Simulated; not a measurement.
**C₂H₈FGaO: single points with varied inputs**

How do the results and run time of C₂H₈FGaO respond when the settings are drawn wide?

Computed with an electronic-structure code, Gaussian basis. Level: the settings change from run to run.

## (1) The geometry

An earlier PBE0-D4 in a triple-zeta def2 set relaxation fixed the geometry.

13 atoms, charge 0, spin multiplicity 1.

Atoms are counted from 1 here; the program's logs count them from 0.

Bond lengths: C1–Ga2 1.957 Å, C1–H6 1.092 Å, C1–H7 1.091 Å, C1–H8 1.093 Å, Ga2–C3 1.965 Å, Ga2–O4 2.180 Å, Ga2–F5 1.823 Å, C3–H9 1.092 Å, C3–H10 1.093 Å, C3–H11 1.093 Å, O4–H12 0.962 Å, O4–H13 0.974 Å. Angles: Ga2–C1–H6 111.4°, Ga2–C1–H7 110.1°, Ga2–C1–H8 110.5°, H6–C1–H7 108.7°, H6–C1–H8 107.9°, H7–C1–H8 108.1°, C1–Ga2–C3 132.2°, C1–Ga2–O4 103.8°, C1–Ga2–F5 112.2°, C3–Ga2–O4 101.9°, C3–Ga2–F5 111.8°, O4–Ga2–F5 79.2°, Ga2–C3–H9 110.8°, Ga2–C3–H10 111.6°, Ga2–C3–H11 110.5°, H9–C3–H10 108.9°, H9–C3–H11 107.6°, H10–C3–H11 107.3° and more.

## (2) RPA/cc-pVTZ-DK

Options: charge +1, multiplicity 2.

File in.yaml:

```yaml
crystal:
  periodic: [false, false, false]
  atoms:
    - {symbol: C, position_ang: [-1.757139, 0.217314, -0.975621]}
    - {symbol: Ga, position_ang: [0.092639, 0.042431, -0.360812]}
    - {symbol: C, position_ang: [1.122874, -1.494359, 0.300945]}
    - {symbol: O, position_ang: [0.215472, 1.421982, 1.322235]}
    - {symbol: F, position_ang: [1.174037, 1.335652, -1.055557]}
    - {symbol: H, position_ang: [-2.453620, -0.266995, -0.288109]}
    - {symbol: H, position_ang: [-2.026194, 1.271291, -1.061642]}
    - {symbol: H, position_ang: [-1.879644, -0.244836, -1.958022]}
    - {symbol: H, position_ang: [2.129892, -1.189937, 0.593624]}
    - {symbol: H, position_ang: [0.634174, -1.967353, 1.156472]}
    - {symbol: H, position_ang: [1.220047, -2.253807, -0.478508]}
    - {symbol: H, position_ang: [0.761583, 1.107004, 2.049384]}
    - {symbol: H, position_ang: [0.786079, 1.986716, 0.770412]}
basis:
  gaussian: {orbitals: cc-pVTZ-DK}
total_charge: 1
magnetization: {spin_polarized: true, initial_magnetization: 1}
hamiltonian: {xc: {name: HF}}
correlation: {method: rpa}
```

Launch:

```
dft run in.yaml --threads 4 --pin off --events-out ev --progress --plain --max-ram 11315MiB
```

What it wrote:

```text
Functional definition: HF
  name "HF"
  cite "Fock, Z. Phys. 61, 126 (1930) doi:10.1007/BF01340294"
  parent pbe
  exchange = exact_x
  correlation = 0
1594 factors; integrals over basis functions are off by at most 1.1e-3 eV
mean field evaluation 1: about -59773.2046 eV, gradient 4.6e1 eV
mean field evaluation 2: about -59773.2093 eV, gradient 4.6e1 eV
mean field evaluation 4: about -59780.7132 eV, gradient 3.6e0 eV
mean field evaluation 8: about -59780.8532 eV, gradient 1.4e-1 eV
mean field evaluation 16: about -59780.7937 eV, gradient 8.7e-1 eV
mean field -59780.85304916 eV, -2196.9058286391 hartree, gradient 8.4e-6 eV, S^2 0.826891; 3 other end points of the search recorded, 0 dependent functions left out
13 core orbitals not correlated: weight in the atoms' cores, before any rotation towards them, 1.000 or more for the frozen orbitals, at most 0.000 for the correlated occupied ones
reference -59780.85304916 eV, -2196.9058286391 hartree; 21, 20 occupied and 241, 242 virtual orbitals, 1594 factors
Total energy: -59813.77622545 eV, -2198.1157330518 hartree
Relativity: scalar
```

Run time: 9.5 s. Hardware: 4 threads of Intel Xeon 6975P-C, shared host; peak memory 0.95 GiB.

⟨S²⟩ 0.827.

## (3) PBE-QIDH/def2-mTZVP

Set apart from the defaults: atoms shaken by 0.15 Å.

File in.yaml:

```yaml
crystal:
  periodic: [false, false, false]
  atoms:
    - {symbol: C, position_ang: [-1.964893, 0.055466, -0.982814]}
    - {symbol: Ga, position_ang: [0.210148, 0.285880, -0.296070]}
    - {symbol: C, position_ang: [1.025609, -1.508801, 0.189032]}
    - {symbol: O, position_ang: [0.418998, 1.377703, 1.491230]}
    - {symbol: F, position_ang: [1.108519, 1.339775, -1.053816]}
    - {symbol: H, position_ang: [-2.666127, -0.051700, -0.130713]}
    - {symbol: H, position_ang: [-2.002096, 1.241050, -1.245537]}
    - {symbol: H, position_ang: [-1.647489, -0.137300, -2.061656]}
    - {symbol: H, position_ang: [1.955128, -1.385901, 0.478407]}
    - {symbol: H, position_ang: [0.708490, -1.851557, 1.126572]}
    - {symbol: H, position_ang: [1.375109, -2.309744, -0.367216]}
    - {symbol: H, position_ang: [0.759872, 1.255335, 2.123597]}
    - {symbol: H, position_ang: [1.023905, 1.718963, 0.608652]}
basis:
  gaussian: {orbitals: def2-mTZVP}
hamiltonian: {xc: {name: PBE-QIDH}}
```

Launched as before.

What it wrote:

```text
Functional definition: PBE-QIDH
  name "PBE-QIDH"
  cite "Brémond, Sancho-García, Pérez-Jiménez & Adamo, J. Chem. Phys. 141, 031101 (2014) doi:10.1063/1.4890314"
  cite "Perdew, Burke & Ernzerhof, Phys. Rev. Lett. 77, 3865 (1996) doi:10.1103/PhysRevLett.77.3865"
  parameter a = 3^(-1/3)
  parameter c = 1/3
  exchange = (1 - a)*pbe_x + a*exact_x
  correlation = (1 - c)*pbe_c + c*(mp2_os + mp2_ss)
1327 factors; integrals over basis functions are off by at most 1.2e-3 eV
mean field evaluation 1: about -59300.0402 eV, gradient 6.5e1 eV
mean field evaluation 2: about -59300.1187 eV, gradient 6.5e1 eV
mean field evaluation 4: about -59307.7980 eV, gradient 5.4e0 eV
mean field evaluation 8: about -59307.8397 eV, gradient 2.5e-1 eV
mean field evaluation 16: about -59307.8399 eV, gradient 1.5e-4 eV
mean field -59307.83994834 eV, -2179.5229178039 hartree, gradient 3.9e-6 eV, S^2 0.000000; 0 other end points of the search recorded, 0 dependent functions left out
13 core orbitals not correlated: weight in the atoms' cores, before any rotation towards them, 1.000 or more for the frozen orbitals, at most 0.000 for the correlated occupied ones
reference -59307.83996207 eV, -2179.5229183083 hartree; 21, 21 occupied and 107, 107 virtual orbitals, 1327 factors
second order -27.06038304 eV of doubles, -0.00000000 eV of singles
Total energy: -59316.86008975 eV, -2179.8544018864 hartree
```

Wall time 1.6 s (4 threads of Intel Xeon 6975P-C, shared host).

## (4) B2PLYP/cc-pVTZ

This run has a grid of angular degree 11, relativity set to none.

File in.yaml:

```yaml
crystal:
  periodic: [false, false, false]
  atoms:
    - {symbol: C, position_ang: [-1.757139, 0.217314, -0.975621]}
    - {symbol: Ga, position_ang: [0.092639, 0.042431, -0.360812]}
    - {symbol: C, position_ang: [1.122874, -1.494359, 0.300945]}
    - {symbol: O, position_ang: [0.215472, 1.421982, 1.322235]}
    - {symbol: F, position_ang: [1.174037, 1.335652, -1.055557]}
    - {symbol: H, position_ang: [-2.453620, -0.266995, -0.288109]}
    - {symbol: H, position_ang: [-2.026194, 1.271291, -1.061642]}
    - {symbol: H, position_ang: [-1.879644, -0.244836, -1.958022]}
    - {symbol: H, position_ang: [2.129892, -1.189937, 0.593624]}
    - {symbol: H, position_ang: [0.634174, -1.967353, 1.156472]}
    - {symbol: H, position_ang: [1.220047, -2.253807, -0.478508]}
    - {symbol: H, position_ang: [0.761583, 1.107004, 2.049384]}
    - {symbol: H, position_ang: [0.786079, 1.986716, 0.770412]}
basis:
  gaussian: {orbitals: cc-pVTZ, final_grid: {core_spheres: 5, valence_spheres: 4, degree: 11}}
hamiltonian: {xc: {name: B2PLYP}, pseudopotentials: {relativity: none}}
output: {forces: true}
```

Launched as before.

What it wrote:

```text
Functional definition: B2PLYP
  name "B2PLYP"
  cite "Grimme, J. Chem. Phys. 124, 034108 (2006) doi:10.1063/1.2148954"
  cite "Becke, Phys. Rev. A 38, 3098 (1988) doi:10.1103/PhysRevA.38.3098"
  cite "Lee, Yang & Parr, Phys. Rev. B 37, 785 (1988) doi:10.1103/PhysRevB.37.785"
  parameter a = 0.53
  parameter c = 0.27
  exchange = (1 - a)*b88_x + a*exact_x
  correlation = (1 - c)*lyp_c + c*(mp2_os + mp2_ss)
1597 factors; integrals over basis functions are off by at most 1.1e-3 eV
mean field evaluation 1: about -59318.3114 eV, gradient 7.2e1 eV
mean field evaluation 2: about -59318.4059 eV, gradient 7.2e1 eV
mean field evaluation 4: about -59327.8720 eV, gradient 6.9e0 eV
mean field evaluation 8: about -59327.9542 eV, gradient 5.2e-1 eV
mean field evaluation 16: about -59327.9546 eV, gradient 7.8e-5 eV
mean field -59327.95461123 eV, -2180.2621180309 hartree, gradient 1.2e-6 eV, S^2 0.000000; 0 other end points of the search recorded, 0 dependent functions left out
13 core orbitals not correlated: weight in the atoms' cores, before any rotation towards them, 1.000 or more for the frozen orbitals, at most 0.000 for the correlated occupied ones
reference -59327.95473733 eV, -2180.2621226647 hartree; 21, 21 occupied and 241, 241 virtual orbitals, 1597 factors
second order -34.39662874 eV of doubles, -0.00000000 eV of singles
the calculation of the forces begins
Total energy: -59337.24182708 eV, -2180.6034169183 hartree
Atom 0 at    -1.757139     0.217314    -0.975621 Å, force    -0.184766    -0.050600    -0.080500 eV/Å
Atom 1 at     0.092639     0.042431    -0.360812 Å, force     0.022582    -0.064320     0.076344 eV/Å
Atom 2 at     1.122874    -1.494359     0.300945 Å, force     0.009897    -0.078199     0.019156 eV/Å
Atom 3 at     0.215472     1.421982     1.322235 Å, force     0.066096     0.035636    -0.070773 eV/Å
Atom 4 at     1.174037     1.335652    -1.055557 Å, force     0.026457     0.093322    -0.040007 eV/Å
Atom 5 at    -2.453620    -0.266995    -0.288109 Å, force     0.077735     0.062780    -0.058855 eV/Å
Atom 6 at    -2.026194     1.271291    -1.061642 Å, force     0.045899    -0.080560     0.010795 eV/Å
Atom 7 at    -1.879644    -0.244836    -1.958022 Å, force    -0.018304     0.064225     0.076828 eV/Å
Atom 8 at     2.129892    -1.189937     0.593624 Å, force    -0.076447    -0.054948    -0.011133 eV/Å
Atom 9 at     0.634174    -1.967353     1.156472 Å, force     0.069945     0.051193    -0.092395 eV/Å
Atom 10 at     1.220047    -2.253807    -0.478508 Å, force     0.016863     0.001842     0.069129 eV/Å
Atom 11 at     0.761583     1.107004     2.049384 Å, force    -0.013361     0.024998     0.048010 eV/Å
Atom 12 at     0.786079     1.986716     0.770412 Å, force    -0.042597    -0.005369     0.053402 eV/Å
Dipole moment:     0.008631    -0.093295     0.599355 e Å
```

It took 7.5 s on 4 threads of Intel Xeon 6975P-C, shared host; peak memory 0.91 GiB.

Largest force 0.208 eV/Å, dipole 2.91 D.

## (5) PBE/def2-TZVP

Set apart from the defaults: charge -1, multiplicity 2.

Changes to in.yaml since step 4:

```diff
@@ -17,4 +17,6 @@
 basis:
-  gaussian: {orbitals: cc-pVTZ, final_grid: {core_spheres: 5, valence_spheres: 4, degree: 11}}
-hamiltonian: {xc: {name: B2PLYP}, pseudopotentials: {relativity: none}}
+  gaussian: {orbitals: def2-TZVP}
+total_charge: -1
+magnetization: {spin_polarized: true, initial_magnetization: 1}
+hamiltonian: {xc: {name: PBE}}
 output: {forces: true}
```

Launched as before.

What it wrote:

```text
Functional definition: PBE
  name "PBE"
  cite "Perdew, Burke & Ernzerhof, Phys. Rev. Lett. 77, 3865 (1996) doi:10.1103/PhysRevLett.77.3865"
  parent pbe
  parameter kappa = 0.804
  parameter beta = 0.06672455060314922
  exchange = pbe_x(kappa = kappa, mu = beta*pi^2/3)
  correlation = pbe_c(beta = beta)
1387 factors; their error is unknown
mean field evaluation 1: about -59316.8766 eV, gradient 6.5e1 eV
mean field evaluation 2: about -59282.8810 eV, gradient 1.0e2 eV
mean field evaluation 4: about -59333.3090 eV, gradient 1.6e1 eV
mean field evaluation 8: about -59334.4560 eV, gradient 4.4e-1 eV
mean field evaluation 16: about -59334.4234 eV, gradient 6.3e-3 eV
mean field evaluation 32: about -59334.3705 eV, gradient 2.4e0 eV
mean field -59334.42342354 eV, -2180.4998424986 hartree, gradient 2.2e-5 eV, S^2 0.750484; 4 other end points of the search recorded, 0 dependent functions left out
the calculation of the forces begins
reference -59334.42347867 eV, -2180.4998445244 hartree; 35, 34 occupied and 185, 186 virtual orbitals, 1387 factors
Total energy: -59334.42347867 eV, -2180.4998445244 hartree
Atom 0 at    -1.757139     0.217314    -0.975621 Å, force    -0.184201    -0.013031    -0.213348 eV/Å
Atom 1 at     0.092639     0.042431    -0.360812 Å, force    -0.042463    -0.042316     0.989352 eV/Å
Atom 2 at     1.122874    -1.494359     0.300945 Å, force     0.026887    -0.228610    -0.234420 eV/Å
Atom 3 at     0.215472     1.421982     1.322235 Å, force    -2.236478     0.254472    -1.102147 eV/Å
Atom 4 at     1.174037     1.335652    -1.055557 Å, force     0.535616     0.456226    -0.866370 eV/Å
Atom 5 at    -2.453620    -0.266995    -0.288109 Å, force    -0.198028    -0.156257     0.281242 eV/Å
Atom 6 at    -2.026194     1.271291    -1.061642 Å, force    -0.074971     0.367688     0.008779 eV/Å
Atom 7 at    -1.879644    -0.244836    -1.958022 Å, force    -0.107066    -0.213620    -0.455073 eV/Å
Atom 8 at     2.129892    -1.189937     0.593624 Å, force     0.281548     0.219041     0.216780 eV/Å
Atom 9 at     0.634174    -1.967353     1.156472 Å, force    -0.157118    -0.004460     0.355741 eV/Å
Atom 10 at     1.220047    -2.253807    -0.478508 Å, force     0.076742    -0.500115    -0.460869 eV/Å
Atom 11 at     0.761583     1.107004     2.049384 Å, force     1.377689    -0.841197     1.844538 eV/Å
Atom 12 at     0.786079     1.986716     0.770412 Å, force     0.701843     0.702179    -0.364206 eV/Å
Dipole moment:    -0.203214    -0.055604    -0.333177 e Å
```

Wall time 3.3 s (4 threads of Intel Xeon 6975P-C, shared host).

Largest force 2.506 eV/Å, ⟨S²⟩ 0.750.

## (6) SVWN5/def2-TZVPP

This run has atoms shaken by 0.08 Å, high accuracy, the search for lower states set to off.

File in.yaml:

```yaml
crystal:
  periodic: [false, false, false]
  atoms:
    - {symbol: C, position_ang: [-1.693318, 0.188374, -0.864369]}
    - {symbol: Ga, position_ang: [0.146100, -0.002232, -0.205758]}
    - {symbol: C, position_ang: [1.131931, -1.468174, 0.372761]}
    - {symbol: O, position_ang: [0.249936, 1.467494, 1.442809]}
    - {symbol: F, position_ang: [1.056780, 1.318502, -0.960316]}
    - {symbol: H, position_ang: [-2.514290, -0.399848, -0.267076]}
    - {symbol: H, position_ang: [-2.052872, 1.257832, -0.958418]}
    - {symbol: H, position_ang: [-1.909785, -0.318019, -1.945725]}
    - {symbol: H, position_ang: [2.093947, -1.289115, 0.607358]}
    - {symbol: H, position_ang: [0.714894, -1.860300, 1.081041]}
    - {symbol: H, position_ang: [1.155349, -2.248332, -0.536739]}
    - {symbol: H, position_ang: [0.848375, 1.208325, 2.195060]}
    - {symbol: H, position_ang: [0.884372, 2.058539, 0.790829]}
basis:
  gaussian: {orbitals: def2-TZVPP}
hamiltonian: {xc: {name: SVWN5}}
accuracy: high
scf: {lower_state_search: off}
```

Launched as before.

What it wrote:

```text
Functional definition: SVWN5
  name "SVWN5"
  cite "Dirac, Proc. Camb. Phil. Soc. 26, 376 (1930) doi:10.1017/S0305004100016108"
  cite "Slater, Phys. Rev. 81, 385 (1951) doi:10.1103/PhysRev.81.385"
  cite "Vosko, Wilk & Nusair, Can. J. Phys. 58, 1200 (1980) doi:10.1139/p80-159"
  exchange = slater_x
  correlation = vwn5_c
these checks for a lower state are left out or cut short: stability, starts, cluster_reference, orbital_swaps, neighbouring_geometries, increment
5049 factors; integrals over basis functions are off by at most 3.1e-8 eV
mean field evaluation 1: about -59189.0486 eV, gradient 1.2e2 eV
mean field evaluation 2: about -59140.2883 eV, gradient 1.9e2 eV
mean field evaluation 4: about -59214.4897 eV, gradient 1.8e1 eV
mean field evaluation 8: about -59215.1588 eV, gradient 8.9e-1 eV
mean field evaluation 16: about -59215.1602 eV, gradient 1.3e-4 eV
mean field -59215.16016521 eV, -2176.1169985943 hartree, gradient 1.1e-8 eV, S^2 0.000000; 0 other end points of the search recorded, 0 dependent functions left out
reference -59215.16016964 eV, -2176.1169987572 hartree; 34, 34 occupied and 250, 250 virtual orbitals, 5049 factors
Total energy: -59215.16016964 eV, -2176.1169987572 hartree
Checks for a lower state left out: stability, starts, cluster_reference, orbital_swaps, neighbouring_geometries, increment
```

Run time: 7 s. Hardware: 4 threads of Intel Xeon 6975P-C, shared host; peak memory 1.7 GiB.

## (7) CCSD(T)/def2-mTZVP

This run has 4 DIIS vectors.

File in.yaml:

```yaml
crystal:
  periodic: [false, false, false]
  atoms:
    - {symbol: C, position_ang: [-1.757139, 0.217314, -0.975621]}
    - {symbol: Ga, position_ang: [0.092639, 0.042431, -0.360812]}
    - {symbol: C, position_ang: [1.122874, -1.494359, 0.300945]}
    - {symbol: O, position_ang: [0.215472, 1.421982, 1.322235]}
    - {symbol: F, position_ang: [1.174037, 1.335652, -1.055557]}
    - {symbol: H, position_ang: [-2.453620, -0.266995, -0.288109]}
    - {symbol: H, position_ang: [-2.026194, 1.271291, -1.061642]}
    - {symbol: H, position_ang: [-1.879644, -0.244836, -1.958022]}
    - {symbol: H, position_ang: [2.129892, -1.189937, 0.593624]}
    - {symbol: H, position_ang: [0.634174, -1.967353, 1.156472]}
    - {symbol: H, position_ang: [1.220047, -2.253807, -0.478508]}
    - {symbol: H, position_ang: [0.761583, 1.107004, 2.049384]}
    - {symbol: H, position_ang: [0.786079, 1.986716, 0.770412]}
basis:
  gaussian: {orbitals: def2-mTZVP}
hamiltonian: {xc: {name: HF}}
correlation: {method: ccsd_t, diis_vectors: 4}
```

Launched as before.

What it wrote:

```text
Functional definition: HF
  name "HF"
  cite "Fock, Z. Phys. 61, 126 (1930) doi:10.1007/BF01340294"
  parent pbe
  exchange = exact_x
  correlation = 0
1327 factors; integrals over basis functions are off by at most 1.1e-3 eV
mean field evaluation 1: about -59263.9673 eV, gradient 5.1e1 eV
mean field evaluation 2: about -59264.0491 eV, gradient 5.1e1 eV
mean field evaluation 4: about -59269.0649 eV, gradient 4.3e0 eV
mean field evaluation 8: about -59269.1188 eV, gradient 3.3e-1 eV
mean field evaluation 16: about -59268.9596 eV, gradient 4.3e0 eV
mean field -59269.11911099 eV, -2178.0999532771 hartree, gradient 3.0e-6 eV, S^2 0.000000; 0 other end points of the search recorded, 0 dependent functions left out
13 core orbitals not correlated: weight in the atoms' cores, before any rotation towards them, 1.000 or more for the frozen orbitals, at most 0.000 for the correlated occupied ones
reference -59269.11911099 eV, -2178.0999532771 hartree; 21, 21 occupied and 107, 107 virtual orbitals, 1327 factors
second order -23.94844619 eV of doubles, -0.00000000 eV of singles
cycle   1  -23.89477402 eV  change    5.4e-2 eV  update   1.2e-1
cycle   2  -24.60678633 eV  change   -7.1e-1 eV  update   3.6e-2
cycle   3  -24.75853180 eV  change   -1.5e-1 eV  update   1.8e-2
cycle   4  -24.75585333 eV  change    2.7e-3 eV  update   3.7e-3
cycle   5  -24.75575041 eV  change    1.0e-4 eV  update   1.6e-3
cycle   6  -24.75644347 eV  change   -6.9e-4 eV  update   4.6e-4
cycle   7  -24.75580530 eV  change    6.4e-4 eV  update   1.8e-4
cycle   8  -24.75594858 eV  change   -1.4e-4 eV  update   7.0e-5
cycle   9  -24.75595537 eV  change   -6.8e-6 eV  update   2.7e-5
perturbative correction -0.77555003 eV, -0.0285009379 hartree
Total energy: -59294.65061639 eV, -2179.0382187948 hartree
```

Run time: 7.5 s. Hardware: 4 threads of Intel Xeon 6975P-C, shared host; peak memory 1.1 GiB.

T1 0.013.

## (8) B2GP-PLYP/aug-cc-pVTZ

This run has charge -1, multiplicity 2.

Changes to in.yaml since step 7:

```diff
@@ -17,4 +17,5 @@
 basis:
-  gaussian: {orbitals: def2-mTZVP}
-hamiltonian: {xc: {name: HF}}
-correlation: {method: ccsd_t, diis_vectors: 4}
+  gaussian: {orbitals: aug-cc-pVTZ}
+total_charge: -1
+magnetization: {spin_polarized: true, initial_magnetization: 1}
+hamiltonian: {xc: {name: B2GP-PLYP}}
```

The command is unchanged.

What it wrote:

```text
Functional definition: B2GP-PLYP
  name "B2GP-PLYP"
  cite "Karton, Tarnopolsky, Lamère, Schatz & Martin, J. Phys. Chem. A 112, 12868 (2008) doi:10.1021/jp801805p"
  cite "Becke, Phys. Rev. A 38, 3098 (1988) doi:10.1103/PhysRevA.38.3098"
  cite "Lee, Yang & Parr, Phys. Rev. B 37, 785 (1988) doi:10.1103/PhysRevB.37.785"
  parameter a = 0.65
  parameter c = 0.36
  exchange = (1 - a)*b88_x + a*exact_x
  correlation = (1 - c)*lyp_c + c*(mp2_os + mp2_ss)
2469 factors; integrals over basis functions are off by at most 8.6e-4 eV
mean field evaluation 1: about -59313.4197 eV, gradient 3.7e1 eV
mean field evaluation 2: about -59313.4705 eV, gradient 3.7e1 eV
mean field evaluation 4: about -59320.1368 eV, gradient 2.4e0 eV
mean field evaluation 8: about -59320.2713 eV, gradient 2.3e-1 eV
mean field evaluation 16: about -59320.2790 eV, gradient 2.2e-2 eV
mean field evaluation 32: about -59320.2790 eV, gradient 4.8e-5 eV
mean field evaluation 64: about -59319.8019 eV, gradient 2.7e0 eV
mean field evaluation 96: about -59320.2748 eV, gradient 2.6e-1 eV
a density is far from that of the atoms, so the factors are made again for it
2495 factors; integrals over basis functions are off by at most 8.5e-4 eV
mean field evaluation 128: about -59320.2789 eV, gradient 3.8e-3 eV
mean field evaluation 160: about -59320.2109 eV, gradient 1.1e0 eV
mean field evaluation 192: about -59319.5872 eV, gradient 3.5e0 eV
mean field -59320.27892980 eV, -2179.9800419410 hartree, gradient 8.1e-6 eV, S^2 0.750078; 10 other end points of the search recorded, 0 dependent functions left out
13 core orbitals not correlated: weight in the atoms' cores, before any rotation towards them, 1.000 or more for the frozen orbitals, at most 0.000 for the correlated occupied ones
reference -59320.27902980 eV, -2179.9800456160 hartree; 22, 21 occupied and 392, 393 virtual orbitals, 2495 factors
second order -34.08618968 eV of doubles, -0.00000000 eV of singles
Total energy: -59332.55005809 eV, -2180.4309975878 hartree
```

Run time: 2.5 min. Hardware: 4 threads of Intel Xeon 6975P-C, shared host; peak memory 3.6 GiB.

⟨S²⟩ 0.750.

(Part 1 of 2 ends here.)
